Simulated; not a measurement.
Crystal: TaF3.

```xyz
4
Lattice="3.9012 0.0000 0.0000 0.0000 3.9012 0.0000 0.0000 0.0000 3.9012" Properties=species:S:1:pos:R:3 pbc="T T T"
Ta    0.0000    0.0000    0.0000
F     0.0000    0.0000    1.9506
F     0.0000    1.9506    0.0000
F     1.9506    0.0000    0.0000
```

| Item | Value |
| --- | --- |
| Program | unnamed code |
| Task | relaxation of cell and atoms |
| Functional | PBE |
| Potentials or basis | built-in PAW |
| Cutoff | 420 eV (not typed: the program's choice for these potentials) |
| k mesh | 7 × 7 × 7 |
| Occupations | fermi-dirac, width 0.05 eV |
| Spin | no spin polarisation |
| Hubbard terms | Ta d U = 3 eV |

At the start: volume 14.84 Å³/atom.

**Question.** How do energy, volume and symmetry change on relaxing?

**Answer.** It ends after 10 steps and the volume is 17.78 Å³/atom (+19.8 %); space group Pm-3m (No. 221, to 0.05 Å).

Step by step:
| step | energy change (eV) | largest force (eV/Å) | volume (Å³) |
| --- | --- | --- | --- |
| 1 | 0.0000 | 0.0000 | 59.37 |
| 2 | -0.7283 | 0.0000 | 68.32 |
| 3 | -0.7340 | 0.0000 | 69.33 |
| 4 | -0.7337 | 0.0000 | 69.53 |
| 5 | -0.8311 | 0.0000 | 69.53 |
| 6 | -0.8376 | 0.0000 | 70.76 |
| 7 | -0.8369 | 0.0000 | 71.06 |
| 8 | -0.8426 | 0.0000 | 71.06 |
| 9 | -0.8425 | 0.0000 | 71.10 |
| 10 | -0.8426 | 0.0000 | 71.10 |

Final structure:
```
Ta F
1.0
     4.14285    0.00000    0.00000
     0.00000    4.14285    0.00000
     0.00000    0.00000    4.14285
Ta F
1 3
Cartesian
  0.0000 0.0000 0.0000
  0.0000 0.0000 2.0714
  0.0000 2.0714 0.0000
  2.0714 0.0000 0.0000
```

Caveat: the electronic state changed during the relaxation; the volume moved by over 15 %; the plane-wave basis is chosen anew once the cell has moved, so the energies of steps on either side of that aren't comparable; the pressure holds a Pulay correction of +0.5 GPa for the finite cutoff; U without spin polarisation on a metal has little footing.

The PBE+U cell relaxation behind this (4 atoms in its input) took 17 s of wall time on 2 threads of Arm Neoverse V1, with a peak memory of 0.35 GiB. The command was `dft run input.yaml --threads 2 --pin off --max-ram 5632MiB --backend cpu --events-out ev --progress --plain --runs-dir out`. The host was shared with other jobs. The program was a development build.
